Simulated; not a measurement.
# LuPb2: stress in a strained cell

LuPb2 is deformed so: equal xx and yy strain of +2 %. What stress and forces result, by LAPW, PAW and all-electron datasets made for the crystal?

Program: an electronic-structure code. Level of theory: DFT PBEsol, scalar-relativistic. These are calculated values, not measurements.

**1. The starting structure**

Symmetry: I4/mmm, No. 139, tetragonal system. Conventional cell: a = 3.706 Å, b = 3.706 Å, c = 13.120 Å, α = 90.00°, β = 90.00°, γ = 90.00°. Around Lu (site symmetry 4/mmm) lie 8 Pb at 3.42 Å and 4 Lu at 3.71 Å. Around Pb (site symmetry 4mm) lie 8 Pb at 3.41 to 3.71 Å and 4 Lu at 3.42 Å.

Coordinates:

```
Lu Pb
1.0
    -1.85305    1.85305    6.56000
     1.85305   -1.85305    6.56000
     1.85305    1.85305   -6.56000
Lu Pb
1 2
Cartesian
  0.0000 0.0000 0.0000
  0.0000 0.0000 4.3690
  0.0000 0.0000 8.7510
```

Atoms are numbered in the order of the input: Lu1, Pb2, Pb3.

**2. The deformed structure**

Space group I4/mmm before, I4/mmm after.

**3. All-electron LAPW**

File input.yaml:

```yaml
crystal:
  lattice:
    - [-1.890111, 1.890111, 6.56]
    - [1.890111, -1.890111, 6.56]
    - [1.890111, 1.890111, -6.56]
  atoms:
    - { symbol: Lu, position: [0.0, 0.0, 0.0] }
    - { symbol: Pb, position: [0.333, 0.333, 0.0] }
    - { symbol: Pb, position: [0.667, 0.667, 0.0] }
kpoints:
  mp_grid: { grid: [12, 12, 12] }
  band_path:
    path:
      - [0.0, 0.0, 0.0]
      - [0.0, 0.0, 0.5]
      - [0.25, 0.25, 0.25]
      - [0.0, 0.5, 0.0]
      - [0.0, 0.0, 0.0]
      - [0.5, 0.5, -0.5]
      - [0.2707542455, 0.7292457545, -0.2707542455]
      - [-0.2707542455, 0.2707542455, 0.2707542455]
      - [0.0, 0.0, 0.0]
    npoints: 5
scf:
  occupations: { method: fermi_dirac, width: 0.05 }
hamiltonian:
  xc: pbesol
  pseudopotentials: { kind: all_electron, lapw: { basis_error: 0.001 } }
output:
  forces: true
  stress: true
  eigenvalues: true
```

Launch:

```
> dft run input.yaml --threads 1 --pin off --max-ram 4096MiB --backend cpu --events-out ev --progress --plain --runs-dir out
```

What it wrote (excerpt; [...] marks lines left out):

```text
LAPW: plane waves up to 6.570 Å⁻¹, error target 1.0e-3 eV per atom; small_component_spin mean_spin; Lu in spheres of 1.749 Å, 35 of its electrons in bands, Dirac shells []; Pb in spheres of 1.707 Å, 36 of its electrons in bands, Dirac shells []
[...]
Pseudopotentials: kind: all_electron
Pseudopotential: Lu, LAPW, valence charge 35, Koelling and Harmon's equation, gaussian nucleus
Pseudopotential: Pb, LAPW, valence charge 36, Koelling and Harmon's equation, gaussian nucleus
Functional definition: PBEsol
[...]
Crystal: 3 atoms, lattice volume = 93.743 Å³
Basis set: ecut = 164.45225431430634 eV, 449 PW (Γ), FFT grids on a1+a3, a2+a3, a3, exchange–correlation at level 2
Bands: 65, of which v1, the nominal top of the filled ones, is band 54 counted from 1 (53 counted from 0)
Symmetry: 16 space group operations
Space group: I4/mmm (ITA 139), of the structure as read, at distance tolerance 4.5e-5 Å
k-points: 163 of 1728
[...]
SCF iter   1: F=—  HF=-1531952.814547 eV  |F-HF|=—  |Δ(HF+E_count)|=         —  Δρ=1.08e-2  dr2=2.30e-1  ethr=2.14e-4  ⟨swp⟩=2.8  Hψ=64702  notcnv=0
[...]
the basis was enlarged: its passes take 91.8 KiB over the memory plan, 1 of 1 planned eigensolver slots
[...]
SCF iter  12: F=-1531952.652190 eV  HF=-1531952.652190 eV  |F-HF|=3.61e-8  |Δ(HF+E_count)|=   2.84e-8  Δρ=3.33e-6  dr2=2.42e-8  ethr=2.11e-11  ⟨swp⟩=2.0  Hψ=31630  notcnv=0
[...]
NSCF: frozen V_eff on 41 k-points
SCF converged after 12 iterations
Free energy (F): -1531952.652190 eV
[...]
E sigma→0 (E₀):  -1531952.641013 eV
Entropy (-TS):   -0.022355 eV (-7.452 meV/atom)
Fermi energy:    14.573075 eV
[...]
--- Forces (eV/Å), atoms counted from 1 ---
  atom   1  Lu     0.00000000     0.00000000    -0.00000000
  atom   2  Pb    -0.00000000     0.00000000     0.32581268
  atom   3  Pb     0.00000000     0.00000000    -0.32581268
[...]
--- Stress (GPa, compression-positive) ---
       -4.866804       0.000000       0.000000
        0.000000      -4.866804       0.000000
        0.000000       0.000000      -5.442342
  P = ⅓ Tr σ = -5.0586 GPa (-50.586 kbar)
--- Band table (eV; the first three rows and the last of 163) ---
[...]
```

It took 2.8 min on 1 thread of Intel Xeon Platinum 8375C at 2.90GHz (Ice Lake), shared host; peak memory 1.1 GiB.

Read from it: pressure -5.06 GPa; no gap; largest force 0.326 eV/Å.

**4. Frozen-core PAW**

File input.yaml:

```yaml
crystal:
  lattice:
    - [-1.890111, 1.890111, 6.56]
    - [1.890111, -1.890111, 6.56]
    - [1.890111, 1.890111, -6.56]
  atoms:
    - { symbol: Lu, position: [0.0, 0.0, 0.0] }
    - { symbol: Pb, position: [0.333, 0.333, 0.0] }
    - { symbol: Pb, position: [0.667, 0.667, 0.0] }
kpoints:
  mp_grid: { grid: [12, 12, 12] }
scf:
  occupations: { method: fermi_dirac, width: 0.05 }
hamiltonian:
  xc: pbesol
  pseudopotentials: { kind: paw }
output:
  forces: true
  stress: true
  eigenvalues: true
  efg: { contact_densities: true }
  write_density: true
  write_potential: true
  elf: true
  volumetric_format: npy
```

Launch:

```
> dft run input.yaml --threads 1 --pin off --max-ram 4096MiB --backend cpu --events-out ev --progress --plain --runs-dir out
```

What it wrote (excerpt; [...] marks lines left out):

```text
[...]
Lu, Pb: output.efg is read without spin–orbit coupling, which moves field gradients at and beside such atoms by some per cent and up to a factor of two; PAW files take it under magnetization.noncollinear and magnetization.spin_orbit
[...]
Pseudopotentials: kind: paw
Pseudopotential: Lu, paw, valence charge 25, recommended cutoff 420 eV (normal)
Pseudopotential: Pb, paw, valence charge 14, recommended cutoff 420 eV (normal)
[... 1 set-up line as earlier in the session ...]
[...]
Crystal: 3 atoms, lattice volume = 93.743 Å³
Basis set: ecut = 420 eV, 1825 PW (Γ), FFT grids on a1−a2, a2, a1+a3, exchange–correlation on 72×96×54 points (8 copies of the dense FFT grid, shifted against one another)
Bands: 32, of which v1, the nominal top of the filled ones, is band 27 counted from 1 (26 counted from 0)
[... 1 set-up line as earlier in the session ...]
[...]
  atom   1  Lu    -0.00000000     0.00000000    -0.00000000
  atom   2  Pb    -0.00000000     0.00000000     0.32583208
  atom   3  Pb     0.00000000     0.00000000    -0.32583208
[...]
--- Stress (GPa, compression-positive) ---
       -4.875181       0.000000       0.000000
        0.000000      -4.875181       0.000000
        0.000000       0.000000      -5.447942
  P = ⅓ Tr σ = -5.0661 GPa (-50.661 kbar)
--- PAW observables at the nuclei: V_zz in 10²¹ V/m², potentials from the cell's mean, atoms counted from 1 ---
  atom   1  Lu V_zz =    +9.104154   η = 0.0000   by run symmetry: allowed
            electrostatic potential = -13867.951022 V   contact ρ = 6956078.357172 e/Å³
  atom   2  Pb V_zz =    -8.412989   η = 0.0000   by run symmetry: allowed
            electrostatic potential = -17481.259591 V   contact ρ = 16511604.549058 e/Å³
  atom   3  Pb V_zz =    -8.412989   η = 0.0000   by run symmetry: allowed
            electrostatic potential = -17481.259591 V   contact ρ = 16511604.549058 e/Å³
--- Band table (eV; the first three rows and the last of 163) ---
[...]
```

Run time: 50 s. Hardware: 1 thread of Intel Xeon Platinum 8375C at 2.90GHz (Ice Lake), shared host; peak memory 0.71 GiB.

Result: pressure -5.07 GPa; no gap; largest force 0.326 eV/Å; Vzz Lu1 9.10 (η = 0.00), Pb2 -8.41 (η = 0.00) (10²¹ V/m²).

The fields are shown in the conventional cell of this run's space group, carried over from its grid by interpolation.

Density in a lattice plane of the grid's cell (edges 3.78 and 13.12 Å, at 0.000 of the third edge), which holds Lu and Pb.

Ten even steps from ' ' (0.05 e/Å³) to '@' (47.53 e/Å³):
```
..          
            
            
            
            
..          
..          
            
            
            
            
            
..          
..          
            
            
            
            
..          
@@..      ..
```
Columns run along the first of these edges and rows up along the second, over one cell in 6 and 20 even steps from the bottom left corner. Atoms in the plane (fractional): Lu at (0.00, 0.00), Pb at (0.00, 0.33), Pb at (0.00, 0.67).

ELF in the same plane.

Values, 12 rows by 6 columns:
```
0.21 0.10 0.26 0.44 0.26 0.10
0.15 0.17 0.20 0.20 0.20 0.17
0.39 0.36 0.22 0.12 0.22 0.36
0.00 0.24 0.34 0.20 0.34 0.24
0.36 0.35 0.40 0.44 0.40 0.35
0.23 0.27 0.34 0.35 0.34 0.27
0.36 0.35 0.40 0.44 0.40 0.35
0.00 0.24 0.34 0.20 0.34 0.24
0.39 0.36 0.22 0.12 0.22 0.36
0.15 0.17 0.20 0.20 0.20 0.17
0.21 0.10 0.26 0.44 0.26 0.10
0.79 0.81 0.12 0.35 0.12 0.81
```
Columns run along the first of these edges and rows up along the second, over one cell in 6 and 12 even steps from the bottom left corner. Atoms in the plane (fractional): Lu at (0.00, 0.00), Pb at (0.00, 0.33), Pb at (0.00, 0.67).

Both are smooth fields of the valence electrons: close to the nuclei they are not physical.

Maxima of ELF outside the ion cores: 0.46 between the atoms, 2.1 Å from Lu.

**5. All-electron PAW on datasets made for the crystal**

Changes to input.yaml since step 4:

```diff
@@ -15,3 +15,3 @@
   xc: pbesol
-  pseudopotentials: { kind: paw }
+  pseudopotentials: { kind: all_electron, datasets: crystal }
 output:
@@ -21,5 +21 @@
   efg: { contact_densities: true }
-  write_density: true
-  write_potential: true
-  elf: true
-  volumetric_format: npy
```

Launch:

```
> dft run input.yaml --threads 1 --pin off --max-ram 4096MiB --backend cpu --events-out ev --progress --plain --runs-dir out
```

What it wrote (excerpt; [...] marks lines left out):

```text
[...]
Lu, Pb: output.efg is read without spin–orbit coupling, which moves field gradients at and beside such atoms by some per cent and up to a factor of two; PAW files take it under magnetization.noncollinear and magnetization.spin_orbit
[...]
[... 1 set-up line as earlier in the session ...]
Pseudopotential: Lu, paw, valence charge 25, recommended cutoff 340 eV (normal), Koelling and Harmon's equation, gaussian nucleus
Pseudopotential: Pb, paw, valence charge 14, recommended cutoff 340 eV (normal), Koelling and Harmon's equation, gaussian nucleus
[... 1 set-up line as earlier in the session ...]
[...]
Crystal: 3 atoms, lattice volume = 93.743 Å³
Basis set: ecut = 340 eV, 1363 PW (Γ), FFT grids on a1+a3, a2+a3, a3, exchange–correlation on 48×48×90 points (8 copies of the dense FFT grid, shifted against one another)
[...]
  atom   1  Lu     0.00000000     0.00000000    -0.00000000
  atom   2  Pb     0.00000000    -0.00000000     0.32590934
  atom   3  Pb    -0.00000000    -0.00000000    -0.32590934
[...]
--- Stress (GPa, compression-positive) ---
       -4.868685      -0.000000       0.000000
       -0.000000      -4.868685       0.000000
        0.000000      -0.000000      -5.443866
  P = ⅓ Tr σ = -5.0604 GPa (-50.604 kbar)
--- PAW observables at the nuclei: V_zz in 10²¹ V/m², potentials from the cell's mean, atoms counted from 1 ---
  atom   1  Lu V_zz =    +9.521002   η = 0.0000   by run symmetry: allowed
            electrostatic potential = -13865.253615 V   contact ρ = 6952957.345100 e/Å³
  atom   2  Pb V_zz =    -8.500086   η = 0.0000   by run symmetry: allowed
            electrostatic potential = -17478.160275 V   contact ρ = 16500130.644415 e/Å³
  atom   3  Pb V_zz =    -8.500086   η = 0.0000   by run symmetry: allowed
            electrostatic potential = -17478.160275 V   contact ρ = 16500130.644415 e/Å³
--- Band table (eV; the first three rows and the last of 163) ---
[...]
```

Run time: 84 s. Hardware: 1 thread of Intel Xeon Platinum 8375C at 2.90GHz (Ice Lake), shared host; peak memory 1.5 GiB.

In short: pressure -5.06 GPa; no gap; largest force 0.326 eV/Å; Vzz Lu1 9.52 (η = 0.00), Pb2 -8.50 (η = 0.00) (10²¹ V/m²).

**6. Side by side**

Stress (GPa, compression positive):

| method | xx | yy | zz | yz | xz | xy |
| --- | --- | --- | --- | --- | --- | --- |
| LAPW | -4.87 | -4.87 | -5.44 | 0.00 | 0.00 | 0.00 |
| PAW | -4.88 | -4.88 | -5.45 | 0.00 | 0.00 | 0.00 |
| crystal datasets | -4.87 | -4.87 | -5.44 | 0.00 | 0.00 | 0.00 |

Forces (eV/Å):

| atom | LAPW x | LAPW y | LAPW z | PAW x | PAW y | PAW z | crystal datasets x | crystal datasets y | crystal datasets z |
| --- | --- | --- | --- | --- | --- | --- | --- | --- | --- |
| Lu1 | 0.000 | 0.000 | 0.000 | 0.000 | 0.000 | 0.000 | 0.000 | 0.000 | 0.000 |
| Pb2 | 0.000 | 0.000 | 0.326 | 0.000 | 0.000 | 0.326 | 0.000 | 0.000 | 0.326 |
| Pb3 | 0.000 | 0.000 | -0.326 | 0.000 | 0.000 | -0.326 | 0.000 | 0.000 | -0.326 |

| method | pressure (GPa) | largest force (eV/Å) | Vzz Lu1 (10²¹ V/m²) | Vzz Pb2 (10²¹ V/m²) | SCF cycles, all passes |
| --- | --- | --- | --- | --- | --- |
| LAPW | -5.06 | 0.326 | – | – | 12 |
| PAW | -5.07 | 0.326 | 9.10 | -8.41 | 8 |
| crystal datasets | -5.06 | 0.326 | 9.52 | -8.50 | 10 |

**7. Results**

```
                                 quantity                                              value
                                 pressure  LAPW -5.06, PAW -5.07, crystal datasets -5.06 GPa
largest shear or deviatoric stress (LAPW)                                           0.38 GPa
```

**Reading.** The largest part of the stress beyond the pressure is 0.38 GPa in size, in the zz component; the atoms are carried along and not relaxed. No run of the undeformed cell stands beside it, so the pressure holds what the given cell had before the change. PAW: stress within 0.01 GPa of LAPW, forces within 1 meV/Å. Crystal datasets: stress within 0.01 GPa of LAPW, forces within 1 meV/Å. Spin-orbit coupling is left out, though the cell holds Pb; in elements this heavy it can shift bands and gaps by tenths of an eV.
